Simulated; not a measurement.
The system is KP2Ru2.

```
CELL_PARAMETERS angstrom
-2.01154 2.01154 6.24678
2.01154 -2.01154 6.24678
2.01154 2.01154 -6.24678
ATOMIC_POSITIONS crystal
Ru 0.25000 0.75000 0.50000
Ru 0.75000 0.25000 0.50000
K 0.00000 0.00000 0.00000
P 0.66128 0.66128 0.00000
P 0.33872 0.33872 0.00000
```

The cell is a database's computed one.

| Property | Result |
| --- | --- |
| Program | unnamed code |
| Task | single point |
| Functional | PBEsol |
| Potentials or basis | built-in PAW |
| Cutoff | 420 eV (not typed: the program's choice for these potentials) |
| k mesh | 9 × 9 × 9 |
| Occupations | fermi-dirac, width 0.05 eV |
| Spin | no spin polarisation |

On this cell: pressure -1.4 GPa; largest force 0.014 eV/Å; band gap on the k mesh none (metal or under the smearing width).

The same run follows on a disturbed copy (atoms moved at random, drawn with an rms of 0.05 Å):

```
Ru K P
1.0
    -2.01154    2.01154    6.24678
     2.01154   -2.01154    6.24678
     2.01154    2.01154   -6.24678
Ru K P
2 1 2
Direct
  0.25394 0.74038 0.48904
  0.75151 0.25243 0.50486
  0.00564 0.99664 0.99997
  0.65588 0.64638 0.98144
  0.32306 0.33590 0.97549
```

Problem. What does the disturbed cell give?

Solution. The energy (extrapolated to zero smearing) moves by +18.8 meV/atom; pressure -2.1 GPa; largest force 1.450 eV/Å; band gap on the k mesh none (metal or under the smearing width).

Forces on the atoms (eV/Å):
```
Ru   0.741 -0.274 -0.193
Ru  -1.223 -0.763  0.161
K   -0.017 -0.052  0.001
P    0.726  0.198  0.230
P   -0.227  0.891 -0.199
```

Stress tensor (GPa, compression positive):
```
-1.76  0.00 -1.56
 0.00 -2.86  1.13
-1.56  1.13 -1.83
```

Caveats: the PAW data sets come from PBE, with cores solved anew for the run's functional, which leaves a small shift of forces and pressure.

Of two timed runs behind this (PBEsol single point; inputs of 5 atoms), the shorter took 14 s of wall time and the longer 64 s, on one thread of Intel Xeon at 2.3 GHz. Launch command: `dft run input.yaml --threads 1 --pin off --max-ram 3584MiB --backend cpu --events-out ev --progress --plain --runs-dir out`. The hosts were shared with other jobs. The program was a development build.
